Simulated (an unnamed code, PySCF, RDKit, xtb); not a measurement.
# SeF: a search for the lowest isomer, part 2 of 2

Task: start from the formula SeF (odd number of electrons), draw up candidate structures, narrow them down in stages, and characterise the one that lies lowest at 298.15 K.

xtb, the unnamed code and PySCF; isolated molecules. The steps go on from the part before.

**14. The cation at the same geometry (PBE0/def2-TZVPD)**

input.yaml reads:

```yaml
crystal:
  periodic: [false, false, false]
  atoms:
    - {symbol: F, position_ang: [0.000000, 0.000000, -0.875578]}
    - {symbol: Se, position_ang: [0.000000, 0.000000, 0.875578]}
basis:
  gaussian:
    orbitals: def2-TZVPD
total_charge: 1
hamiltonian:
  xc: {name: PBE0}
```

Launch:

```bash
$ dft run input.yaml --threads 1 --pin off --max-ram 2610MiB --events-out events.jsonl --progress --plain --runs-dir runs
```

Output:

```text
Warning: RAYON_NUM_THREADS=1 ignored (pool sized by the plan → 1); use --threads N
Functional definition: PBE0
  name "PBE0"
  parameter a = 0.25
  parameter kappa = 0.804
  parameter beta = 0.06672455060314922
  exchange = (1 - a)*pbe_x(kappa = kappa, mu = beta*pi^2/3) + a*exact_x
  correlation = pbe_c(beta = beta)
650 factors; their error is unknown
mean field evaluation 1: about -68030.5258 eV, gradient 9.2e1 eV
mean field evaluation 2: about -67887.6473 eV, gradient 2.4e2 eV
mean field evaluation 4: about -68043.8756 eV, gradient 1.4e1 eV
mean field evaluation 8: about -68044.4910 eV, gradient 3.2e-1 eV
mean field -68044.49106663 eV, -2500.5889244860 hartree, gradient 1.7e-5 eV, S^2 0.000000; 0 other end points of the search recorded, 0 dependent functions left out
reference -68044.49109128 eV, -2500.5889253921 hartree; 21, 21 occupied and 76, 76 virtual orbitals, 650 factors
Total energy: -68044.49109128 eV, -2500.5889253921 hartree
```

Run time: 1.2 s. Hardware: 1 thread of Arm Neoverse V2, shared host.

Difference from the parent: 11.43 eV. Only this spin of the product was run; a higher spin can lie lower.

**15. The anion at the same geometry (PBE0/def2-TZVPD)**

input.yaml reads:

```yaml
basis:
  gaussian:
    orbitals: def2-TZVPD
crystal:
  periodic: [false, false, false]
  atoms:
    - {symbol: F, position_ang: [0.000000, 0.000000, -0.875578]}
    - {symbol: Se, position_ang: [0.000000, 0.000000, 0.875578]}
total_charge: -1
magnetization:
  spin_polarized: false
  initial_magnetization: 0
hamiltonian:
  xc: pbe0
scf:
  lower_state_search: "off"
```

Launch:

```bash
$ dft run input.yaml --threads 1 --pin off --max-ram 2610MiB --events-out events.jsonl --progress --plain --runs-dir runs
```

Output, cut to the lines that bear on the results:

```text
Warning: RAYON_NUM_THREADS=1 ignored (pool sized by the plan → 1); use --threads N
[... 2 set-up lines as earlier in the session ...]
[...]
650 factors; their error is unknown
[...]
mean field -68058.14463064 eV, -2501.0906837087 hartree, gradient 7.1e-6 eV, S^2 0.000000; 0 other end points of the search recorded, 0 dependent functions left out
reference -68058.14466122 eV, -2501.0906848325 hartree; 22, 22 occupied and 75, 75 virtual orbitals, 650 factors
Total energy: -68058.14466122 eV, -2501.0906848325 hartree
Checks for a lower state left out: stability, starts, cluster_reference, orbital_swaps, neighbouring_geometries, increment
```

Wall time 0.89 s (1 thread of Arm Neoverse V2, shared host).

Parent less the species with the added electron: 2.23 eV.

**16. Polarisability (PBE0/def2-SVPD)**

geometry.xyz reads:

```xyz
2

F      0.000000     0.000000    -0.875578
Se     0.000000     0.000000     0.875578
```

calc.py reads:

```python
# F[Se]
import numpy
from pyscf import gto, dft
from pyscf.prop.polarizability import uks

system = gto.M(
    atom='geometry.xyz',
    max_memory=1860,
    spin=1,
    verbose=3,
    charge=0,
    basis='def2-svpd',
)

mf = dft.UKS(system)
mf.xc = 'pbe0'
mf = mf.density_fit(auxbasis='def2-universal-jkfit')
mf.max_cycle = 100
mf.grids.level = 3
mf.kernel()
if not mf.converged:
    mf = mf.newton().run(mf.mo_coeff, mf.mo_occ)

e_final = mf.e_tot
print('Final energy', e_final)
pol = uks.Polarizability(mf)
alpha = pol.polarizability()
print('isotropic polarizability %.4f bohr^3' % (numpy.trace(alpha) / 3))
alpha_w = pol.polarizability_with_freq(freq=0.0773)
```

Launch:

```bash
$ OMP_NUM_THREADS=1 python calc.py
```

Output:

```text
WARN: HOMO -0.248402495825678 >= LUMO -0.24840249582568

converged SCF energy = -2500.59666896341  <S^2> = 0.75302295  2S+1 = 2.0030207
Final energy -2500.596668963409
isotropic polarizability 27.5891 bohr^3
```

**17. The quartet at the same geometry (PBE0/def2-TZVPD)**

input.yaml reads:

```yaml
crystal:
  periodic: [false, false, false]
  atoms:
    - {symbol: F, position_ang: [0.000000, 0.000000, -0.875578]}
    - {symbol: Se, position_ang: [0.000000, 0.000000, 0.875578]}
basis:
  gaussian: {orbitals: def2-TZVPD}
magnetization: {spin_polarized: true, initial_magnetization: 3}
hamiltonian: {xc: pbe0}
```

Launch:

```bash
$ dft run input.yaml --threads 1 --pin off --max-ram 2610MiB --events-out events.jsonl --progress --plain --runs-dir runs
```

Output, cut to the lines that bear on the results:

```text
Warning: RAYON_NUM_THREADS=1 ignored (pool sized by the plan → 1); use --threads N
[... 7 set-up lines as earlier in the session ...]
650 factors; their error is unknown
mean field evaluation 1: about -68052.2160 eV, gradient 2.2e1 eV
mean field evaluation 2: about -68043.2806 eV, gradient 5.6e1 eV
mean field evaluation 4: about -68053.6056 eV, gradient 7.8e-1 eV
mean field evaluation 8: about -68053.9090 eV, gradient 2.1e-1 eV
mean field evaluation 16: about -68053.9091 eV, gradient 3.3e-5 eV
mean field -68053.90907474 eV, -2500.9350299003 hartree, gradient 3.3e-5 eV, S^2 3.753088; 0 other end points of the search recorded, 0 dependent functions left out
reference -68053.90912037 eV, -2500.9350315770 hartree; 23, 20 occupied and 74, 77 virtual orbitals, 650 factors
Total energy: -68053.90912037 eV, -2500.9350315770 hartree
```

Wall time 2.5 s (1 thread of Arm Neoverse V2, shared host).

It lies 2.01 eV above the doublet.

**18. Stability of the SCF solution (PBE0/def2-SVP)**

geometry.xyz is that of step 16.

calc.py reads:

```python
from pyscf import gto, dft

mol = gto.M(
    atom='geometry.xyz',
    max_memory=1860,
    basis='def2-svp',
    spin=1,
    verbose=3,
)

ks = dft.UKS(mol)
ks.xc = 'pbe0'
ks = ks.density_fit(auxbasis='def2-universal-jkfit')
ks.grids.level = 3
ks.max_cycle = 100
ks.kernel()
if not ks.converged:
    ks = ks.newton().run(ks.mo_coeff, ks.mo_occ)

energy = ks.e_tot
print('E = %.10f Eh' % energy)
mo_i, mo_e, stable_i, stable_e = ks.stability(internal=True, external=True, return_status=True)
print('stable: internal', stable_i, 'external', stable_e)
```

Launch:

```bash
$ OMP_NUM_THREADS=1 python calc.py
```

Output:

```text
WARN: HOMO -0.248331556727043 >= LUMO -0.248331556727038

converged SCF energy = -2500.58059347606  <S^2> = 0.75257854  2S+1 = 2.0025769
E = -2500.5805934761 Eh
<class 'pyscf.df.df_jk.DFUKS'> wavefunction is stable in the internal stability analysis
<class 'pyscf.df.df_jk.DFUKS'> wavefunction is stable in the real -> complex stability analysis
<class 'pyscf.df.df_jk.DFUKS'> wavefunction has an UHF/UKS -> GHF/GKS instability
stable: internal True external False
```

The stability test raises a flag; for an open shell a flag towards a general spinor solution can be the free rotation of the spin.

**19. What came out**

This closing draws on all 2 parts.

```
                                                       quantity                                                                  value
                                         lowest structure found                                                    F[Se], doublet, C∞v
                                                         funnel  3 starts, 1 minima at GFN2-xTB, 1 screening runs, 1 relaxed, 1 ranked
harmonic wavenumbers, lowest and highest (PBE0-D3(BJ)/def2-SVP)                                                       709 and 709 cm⁻¹
                            rotational constants, same geometry                                                             0.359 cm⁻¹
                                dipole moment (PBE0/def2-TZVPD)                                                                 1.42 D
           HOMO energy (highest over α and β) (PBE0/def2-TZVPD)                                                               -7.07 eV
            LUMO energy (lowest over α and β) (PBE0/def2-TZVPD)                                                               -4.52 eV
                     lowest excitation (TD-CAM-B3LYP/def2-SVPD)                                                    2.28 eV (f = 0.000)
                   strongest of the states computed, same level                                                    6.31 eV (f = 0.027)
             vertical ionisation energy (to the singlet cation)                                                               11.43 eV
                                     vertical electron affinity                                                                2.23 eV
                                  vertical quartet less doublet                                                               +2.01 eV
```

In words: The lowest structure found is `F[Se]`. Measured dipole moment: 1.52 D (Liu, Meijer, Perez-Rios, Phys. Chem. Chem. Phys. 22 (2020) 24191); the calculated dipole moment, 1.42 D, differs by -0.10 D. The stability test raises a flag; for an open shell a flag towards a general spinor solution can be the free rotation of the spin. Two atoms have one connectivity; only another electronic state could lie lower.
